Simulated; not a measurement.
# Hf3CrF: a trial structure relaxed, part 3 of 3

Where does this trial cell of Hf3CrF go when cell and atoms are let free?

DFT PBE, scalar-relativistic, plane waves, PAW. The steps go on from the part before.

## (5) Changed: chi_scale 0.3

File input.yaml:

```yaml
crystal:
  lattice:
    - [4.4834775172, 0.0, 0.0]
    - [0.0, 4.4834775172, 0.0]
    - [0.0, 0.0, 4.4834775172]
  atoms:
    - { symbol: Hf, position: [0.0, 0.5, 0.5] }
    - { symbol: Hf, position: [0.5, 0.5, 0.0] }
    - { symbol: Hf, position: [0.5, 0.0, 0.5] }
    - { symbol: Cr, position: [0.0, 0.0, 0.0], spin: 3.52 }
    - { symbol: F, position: [0.5, 0.5, 0.5] }
basis:
  ecutwfc: 420
kpoints:
  mp_grid: { grid: [8, 8, 8] }
hamiltonian:
  xc: pbe
scf:
  occupations: { method: gaussian, width: 0.1 }
  initial_density: { chi_scale: 0.3 }
output:
  forces: true
  eigenvalues: true
  stress: true
magnetization:
  spin_polarized: true
```

The run is started by

```sh
$ dft run input.yaml --threads 1 --pin off --max-ram 2048MiB --backend cpu --events-out ev --progress --plain --runs-dir out
```

What it wrote:

```text
Warning: RAYON_NUM_THREADS=1 ignored (pool sized by the plan → 1); use --threads N
Engine: dft, aarch64-unknown-linux-gnu
Pseudopotentials: kind: paw
Pseudopotential: Hf, paw, valence charge 26, recommended cutoff 420 eV (normal), Hf.paw
Pseudopotential: Cr, paw, valence charge 14, recommended cutoff 420 eV (normal), Cr.paw
Pseudopotential: F, paw, valence charge 7, recommended cutoff 420 eV (normal), F.paw
Functional definition: PBE
  parameter kappa = 0.804
  parameter beta = 0.06672455060314922
  exchange = pbe_x(kappa = kappa, mu = beta*pi^2/3)
  correlation = pbe_c(beta = beta)
Crystal: 5 atoms, lattice volume = 90.125 Å³
Basis set: ecut = 420 eV, 1791 PW (Γ), exchange–correlation on 60×60×60 points (8 copies of the dense FFT grid, shifted against one another)
Bands: 62, of which v1, the nominal top of the filled ones, is band 50 counted from 1 (49 counted from 0)
Symmetry: 48 space group operations
Space group: Pm-3m (ITA 221), of the structure as read, at distance tolerance 4.5e-5 Å
Magnetic group: BNS 221.92 (UNI 1594), of the structure as read, at distance tolerance 4.5e-5 Å
k-points: 35 of 512
Non-local potential: Hf, projectors of the file, l = 0: 3, l = 1: 2, l = 2: 2, l = 3: 3
Non-local potential: Cr, projectors of the file, l = 0: 3, l = 1: 2, l = 2: 3, l = 3: 1
Non-local potential: F, projectors of the file, l = 0: 2, l = 1: 2, l = 2: 1
PAW form: soft (Blöchl's): semilocal exchange-correlation on the pseudo side does not see the compensation charge
PAW one-centre angular grid: Hf, 590 points (default); XC on 64 Gauss nodes
PAW one-centre angular grid: Cr, 590 points (default); XC on 64 Gauss nodes
PAW one-centre angular grid: F, 110 points (default); XC on 64 Gauss nodes
Initial density: superposition of atomic densities (chi_scale 0.3, normalization cell, long waves kept (reshape's long-wave potential 0.14 eV rms))
Starting moments: Σ|m| = 3.52 μB on 1 of 5 sites
Initial wavefunctions: pseudopotential atomic-orbital guess
Functional: x = pbe(κ = 0.804, μ = 0.2195149727645171), c = pbe(β = 0.06672455060314922)
SCF iter   1: F=—  HF=-51595.801065 eV  |F-HF|=—  |Δ(HF+E_count)|=         —  Δρ=4.32e-1 (↑4.32e-1 ↓4.10e-1)  dr2=8.70e2  dr2_m=3.79e0  M=0.935 μB ∫|m|=1.666 μB  β_m=0.30  ethr=3.10e-3  ⟨swp⟩=5.8  Hψ=14592  notcnv=0  defer=3
Mixer restart at iter 1: flushing history
preconditioner: auto → Kerker (q_TF=auto, 2.771 Å⁻¹)  [metal: Δε(μ)=0.002 eV  Ē_g=19.767 eV  σ=0.100 eV  W_gap=0.01  n_scr=26 (ndim 8)  ℏωp=36.1 eV  f_vac=0.000  D(μ)=5.71/eV (n_scr^D=56)]
spin=Collinear: Kerker preconditioning applied to the charge; magnetization (m = ρ↑ − ρ↓) channel mixes plain (no charge-response kernel on spin).
SCF iter   2: F=—  HF=-51434.509445 eV  |F-HF|=—  |Δ(HF+E_count)|=    1.61e2  Δρ=2.80e-1 (↑2.80e-1 ↓2.76e-1)  dr2=4.37e2  dr2_m=7.83e-1  M=1.428 μB ∫|m|=1.962 μB  β_m=0.60  ethr=3.10e-3  ⟨swp⟩=4.5  Hψ=11121  notcnv=0  defer=272
SCF iter   3: F=—  HF=-51388.237369 eV  |F-HF|=—  |Δ(HF+E_count)|=    4.63e1  Δρ=2.46e-1 (↑2.46e-1 ↓2.45e-1)  dr2=1.03e2  dr2_m=1.85e-2  M=1.910 μB ∫|m|=2.663 μB  β_m=0.53  ethr=3.10e-3  ⟨swp⟩=13.3  Hψ=37470  notcnv=0  defer=336
SCF iter   4: F=—  HF=-51357.251996 eV  |F-HF|=—  |Δ(HF+E_count)|=    3.10e1  Δρ=1.21e-1 (↑1.21e-1 ↓1.20e-1)  dr2=2.75e1  dr2_m=2.64e-1  M=2.215 μB ∫|m|=3.153 μB  β_m=0.76  ethr=3.10e-3  ⟨swp⟩=8.4  Hψ=17251  notcnv=0  defer=330
SCF iter   5: F=—  HF=-51361.613268 eV  |F-HF|=—  |Δ(HF+E_count)|=    4.36e0  Δρ=1.52e-1 (↑1.52e-1 ↓1.52e-1)  dr2=6.24e1  dr2_m=3.51e-3  M=2.110 μB ∫|m|=3.718 μB  β_m=0.67  ethr=3.10e-3  ⟨swp⟩=9.1  Hψ=15920  notcnv=0  defer=337
SCF iter   6: F=—  HF=-51349.916677 eV  |F-HF|=—  |Δ(HF+E_count)|=    1.17e1  Δρ=4.94e-2 (↑4.94e-2 ↓4.85e-2)  dr2=5.84e0  dr2_m=6.93e-3  M=2.174 μB ∫|m|=3.857 μB  β_m=0.79  ethr=3.10e-3  ⟨swp⟩=6.8  Hψ=11217  notcnv=0  defer=337
SCF iter   7: F=—  HF=-51348.516020 eV  |F-HF|=—  |Δ(HF+E_count)|=    1.40e0  Δρ=1.58e-2 (↑1.58e-2 ↓1.23e-2)  dr2=3.03e-1  dr2_m=4.96e-2  M=2.360 μB ∫|m|=4.018 μB  β_m=0.68  ethr=3.10e-3  ⟨swp⟩=5.6  Hψ=10218  notcnv=0  defer=331
SCF iter   8: F=—  HF=-51348.472704 eV  |F-HF|=—  |Δ(HF+E_count)|=   4.33e-2  Δρ=1.11e-2 (↑1.11e-2 ↓1.10e-2)  dr2=2.20e-1  dr2_m=3.16e-3  M=2.359 μB ∫|m|=4.053 μB  β_m=0.84  ethr=3.06e-4  ⟨swp⟩=4.2  Hψ=6913  notcnv=0  defer=322
SCF iter   9: F=—  HF=-51348.417660 eV  |F-HF|=—  |Δ(HF+E_count)|=   5.50e-2  Δρ=4.08e-3 (↑4.08e-3 ↓4.04e-3)  dr2=3.70e-2  dr2_m=6.24e-4  M=2.374 μB ∫|m|=4.055 μB  β_m=0.92  ethr=2.22e-4  ⟨swp⟩=2.6  Hψ=7694  notcnv=0  defer=306
SCF iter  10: F=—  HF=-51348.408745 eV  |F-HF|=—  |Δ(HF+E_count)|=   8.92e-3  Δρ=1.22e-3 (↑1.22e-3 ↓9.83e-4)  dr2=4.09e-3  dr2_m=8.54e-5  M=2.383 μB ∫|m|=4.051 μB  β_m=0.96  ethr=3.74e-5  ⟨swp⟩=2.2  Hψ=7015  notcnv=0  defer=303
SCF iter  11: F=—  HF=-51348.408274 eV  |F-HF|=—  |Δ(HF+E_count)|=   4.70e-4  Δρ=4.73e-4 (↑4.63e-4 ↓4.73e-4)  dr2=7.42e-4  dr2_m=6.80e-7  M=2.379 μB ∫|m|=4.049 μB  β_m=0.98  ethr=4.13e-6  ⟨swp⟩=2.5  Hψ=5321  notcnv=0  defer=303
SCF iter  12: F=—  HF=-51348.408086 eV  |F-HF|=—  |Δ(HF+E_count)|=   1.89e-4  Δρ=2.00e-4 (↑2.00e-4 ↓7.40e-5)  dr2=7.74e-5  dr2_m=5.25e-6  M=2.377 μB ∫|m|=4.046 μB  β_m=0.99  ethr=7.49e-7  ⟨swp⟩=2.4  Hψ=6886  notcnv=0  defer=302
SCF iter  13: F=—  HF=-51348.407458 eV  |F-HF|=—  |Δ(HF+E_count)|=   6.27e-4  Δρ=5.94e-5 (↑5.94e-5 ↓5.37e-5)  dr2=1.67e-5  dr2_m=1.60e-7  M=2.378 μB ∫|m|=4.046 μB  β_m=0.99  ethr=7.82e-8  ⟨swp⟩=2.6  Hψ=7569  notcnv=0  defer=301
SCF iter  14: F=—  HF=-51348.407454 eV  |F-HF|=—  |Δ(HF+E_count)|=   4.37e-6  Δρ=4.63e-5 (↑4.63e-5 ↓1.71e-5)  dr2=3.53e-6  dr2_m=2.80e-7  M=2.377 μB ∫|m|=4.047 μB  β_m=0.97  ethr=1.69e-8  ⟨swp⟩=2.6  Hψ=6238  notcnv=0  defer=300
SCF iter  15: F=—  HF=-51348.407454 eV  |F-HF|=—  |Δ(HF+E_count)|=   1.14e-7  Δρ=3.83e-6 (↑3.83e-6 ↓2.83e-6)  dr2=2.72e-8  dr2_m=2.06e-9  M=2.377 μB ∫|m|=4.047 μB  β_m=0.99  ethr=3.57e-9  ⟨swp⟩=2.6  Hψ=6730  notcnv=0  defer=299
SCF iter  16: F=—  HF=-51348.407454 eV  |F-HF|=—  |Δ(HF+E_count)|=   3.06e-9  Δρ=3.73e-6 (↑3.73e-6 ↓9.01e-7)  dr2=2.80e-8  dr2_m=1.77e-9  M=2.377 μB ∫|m|=4.047 μB  β_m=0.99  ethr=2.74e-11  ⟨swp⟩=3.5  Hψ=8251  notcnv=0  defer=299
iter 17 met the thresholds in force, and the SCF goes on: an eigenvalue changes by 0.69 meV, over its tolerance of 0.50 meV (output.eigenvalues, Limitations)
SCF iter  17: F=-51348.407454 eV  HF=-51348.407454 eV  |F-HF|=1.38e-8  |Δ(HF+E_count)|=   1.24e-9  Δρ=2.24e-6 (↑2.24e-6 ↓9.33e-7)  dr2=1.47e-8  dr2_m=3.69e-10  M=2.377 μB ∫|m|=4.047 μB  β_m=1.00  ethr=2.74e-11  ⟨swp⟩=11.9  Hψ=22309  notcnv=0
SCF iter  18: F=-51348.407454 eV  HF=-51348.407454 eV  |F-HF|=4.39e-9  |Δ(HF+E_count)|=  5.82e-10  Δρ=1.33e-6 (↑1.33e-6 ↓4.85e-7)  dr2=4.56e-9  dr2_m=1.51e-10  M=2.377 μB ∫|m|=4.047 μB  ethr=1.48e-11  ⟨swp⟩=1.0  Hψ=8961  notcnv=0
SCF 1 converged in 18 iterations: F = -51348.407454 eV  dr2 = 4.56e-9
the search or the solves at the SCF's close seem to have found levels that the self-consistency loop had missed (the run counts 1). By its estimate they hold under 1e-12 electrons; where the run keeps them, the occupations were computed again with them
SCF converged after 18 iterations
an eigenvalue changed by more than its tolerance at an iteration that met the thresholds in force, so the SCF went on 1 time: the last check found none over its tolerance
Magnetization: 2.3771 μB (50.6886 up, 48.3114 down)
Absolute magnetization: 4.0511 μB (∫|ρ↑−ρ↓|, with the PAW one-centre terms)
Spin contamination: 0.6718 ħ² per cell (⟨S²⟩ above its minimum at these occupations)
Per-site moments (μB) at R_I (Å): [(-0.09080390134696423, 0.9247172379224999), (-0.09080390134696449, 0.9247172379224999), (-0.09080390134696507, 0.9247172379224999), (3.0539856163166177, 1.3077476592301875), (-0.018960781927962737, 0.9247172379224999)]
Free energy (F): -51348.407454 eV
Harris-Foulkes:  -51348.407454 eV  (|F-HF|=4.39e-9)
Internal energy: -51348.388482 eV  (E = F + TS)
E sigma→0 (E₀):  -51348.397968 eV
Entropy (-TS):   -0.018972 eV (-3.794 meV/atom)
Fermi energy:    18.313489 eV
--- Per-component energies (eV) ---
  E_band       = -200.688139
  E_kinetic    = 1818.230178
  E_local      = -18027.456716  (includes V_loc(G=0)·N_el)
  E_nonlocal   = -3578.985768
  E_hartree    = 8349.012739
  E_xc         = -1116.364524
  E_vxc        = -1074.830708  (∫ρ·V_xc dr)
  E_paw        = -22178.553871  (= ΣΔE_a)
  E_vpaw       = 3964.327011  (= ΣTr[D̂ρ^β])
  E_aug_tail   = 0.002432  (compensation charges beyond the density's cutoff)
  E_ewald      = -16614.272952
  E_smearing   = -0.018972  (= −TS)
  E_closure    = 0.000000  (closes the sum)
  Σ components = -51348.407454   (vs F -51348.407454, Δ=0.00e0)
--- Forces (eV/Å), atoms counted from 1 ---
  atom   1  Hf     0.00000000    -0.00000000    -0.00000000
  atom   2  Hf     0.00000000    -0.00000000    -0.00000000
  atom   3  Hf     0.00000000    -0.00000000     0.00000000
  atom   4  Cr     0.00000000     0.00000000    -0.00000000
  atom   5  F      0.00000000     0.00000000     0.00000000
  max |Σ_I F_I| component: 2.53e-28 eV/Å
--- Stress (GPa, compression-positive) ---
       -0.003583      -0.000000       0.000000
       -0.000000      -0.003583       0.000000
        0.000000       0.000000      -0.003583
  P = ⅓ Tr σ = -0.0036 GPa (-0.036 kbar)
--- Band table (eV; the first three rows and the last of 70) ---
  k-point 0 ↑: bands = ["-54.3005", "-44.1621", "-44.0977", "-44.0977", "-25.6283", "-25.6283", "-25.6283", "-13.3075", "-13.3075", "-13.3075", "-12.5764", "-12.5764", "-12.5764", "-12.5429", "-12.5429", "-12.5429", "-11.4103", "5.6630", "5.6630", "5.6630", "5.8532", "5.8532", "5.8532", "5.8646", "5.8646", "5.8646", "5.8909", "5.9189", "5.9189", "5.9189", "5.9475", "5.9475", "5.9475", "5.9484", "5.9484", "5.9724", "5.9724", "5.9724", "7.8685", "7.8685", "7.8685", "11.7904", "15.2307", "15.2307", "15.5849", "15.5849", "15.5849", "17.8055", "17.8055", "17.8055", "18.8954", "19.0001", "19.0001", "20.5364", "20.5364", "20.5364", "21.6896", "21.6896", "21.6896", "21.8849", "21.8849", "24.2583"]
  k-point 1 ↑: bands = ["-54.3005", "-44.1600", "-44.0998", "-44.0977", "-25.6283", "-25.6283", "-25.6283", "-13.3766", "-13.2997", "-13.2997", "-12.5844", "-12.5805", "-12.5805", "-12.5777", "-12.5474", "-12.5474", "-11.2674", "5.6642", "5.6665", "5.6665", "5.8523", "5.8535", "5.8535", "5.8644", "5.8644", "5.8655", "5.8926", "5.9181", "5.9183", "5.9183", "5.9463", "5.9472", "5.9483", "5.9483", "5.9484", "5.9714", "5.9714", "5.9715", "7.6835", "7.8489", "7.8489", "11.9635", "15.2548", "15.3518", "15.6592", "15.7007", "15.7007", "17.7152", "17.8430", "17.8430", "18.6703", "19.0033", "19.0427", "20.1063", "20.1063", "20.3697", "21.6028", "21.8769", "22.0274", "22.0274", "22.0982", "23.8585"]
  k-point 2 ↑: bands = ["-54.3005", "-44.1539", "-44.1058", "-44.0977", "-25.6284", "-25.6282", "-25.6282", "-13.5319", "-13.2802", "-13.2802", "-12.6428", "-12.5951", "-12.5951", "-12.5808", "-12.5543", "-12.5543", "-10.9743", "5.6683", "5.6750", "5.6750", "5.8499", "5.8546", "5.8546", "5.8634", "5.8634", "5.8676", "5.8975", "5.9161", "5.9168", "5.9168", "5.9404", "5.9464", "5.9484", "5.9507", "5.9507", "5.9686", "5.9686", "5.9692", "7.2627", "7.8023", "7.8023", "12.4483", "15.2235", "15.6711", "15.8754", "16.0234", "16.0234", "17.4562", "17.8527", "17.8527", "17.9764", "19.1090", "19.1876", "19.6094", "19.6094", "20.1806", "21.4160", "21.8347", "21.9332", "21.9332", "22.5711", "22.8358"]
  k-point 34 ↓: bands = ["-51.3429", "-44.1890", "-44.1890", "-44.1890", "-22.7106", "-22.7106", "-22.7106", "-14.7656", "-12.9744", "-12.9744", "-12.9744", "-12.9660", "-12.9660", "-12.5116", "-12.5116", "-12.5116", "-9.8090", "5.8082", "5.8082", "5.8082", "5.8290", "5.8299", "5.8299", "5.8739", "5.8739", "5.8768", "5.8768", "5.8768", "5.9044", "5.9044", "5.9044", "5.9361", "5.9370", "5.9370", "5.9370", "5.9495", "5.9495", "5.9495", "6.2409", "6.2409", "6.2409", "14.9938", "15.8777", "15.8777", "15.8777", "18.3427", "18.3427", "18.3427", "18.7803", "18.7803", "18.7803", "19.5239", "19.5239", "20.4506", "20.4506", "20.4506", "22.4194", "22.7254", "22.7254", "22.8245", "22.8245", "22.8245"]
```

Run time: 67 s. Hardware: 1 thread of Arm Neoverse V2, shared host; peak memory 0.58 GiB.

```
    run     ending  energy change  pressure (GPa)  gap (eV)  abs. moment (μB)  force (eV/Å)  cycles     time
 step 4  converged              0             0.0      0.00              4.05          0.00       -  2.1 min
variant  converged   0.0 meV/atom             0.0      0.00              4.05          0.00      18     67 s
```

With the changed start the energy agrees within 0.5 meV/atom.

## (6) Summary of results

This closing draws on all 3 parts. Changes of volume or cell count from the first structure of part 1.

| quantity | value |
| --- | --- |
| symmetry at the end (tolerance 0.05 Å) | space group Pm-3m (No. 221) |
| conventional cell | a = 4.483 Å, b = 4.483 Å, c = 4.483 Å, α = 90.00°, β = 90.00°, γ = 90.00° |
| volume | 18.02 Å³/atom |
| energy over the elements (uncorrected; H, N, O, F and Cl as molecules) | -0.19 eV/atom |
| gap on the mesh | none (metal) |
| total moment | 2.38 μB/cell |

The space group Pm-3m (No. 221) is kept, and the volume per atom grows by 22.3 % from the first guess. It lies below the elements, which doesn't yet make it stable: competing phases were not computed in this session. No finished test with a distortion of lower symmetry is shown, so the end may be a saddle point. The runs treat Hf without spin-orbit coupling. Other magnetic orders were not searched.
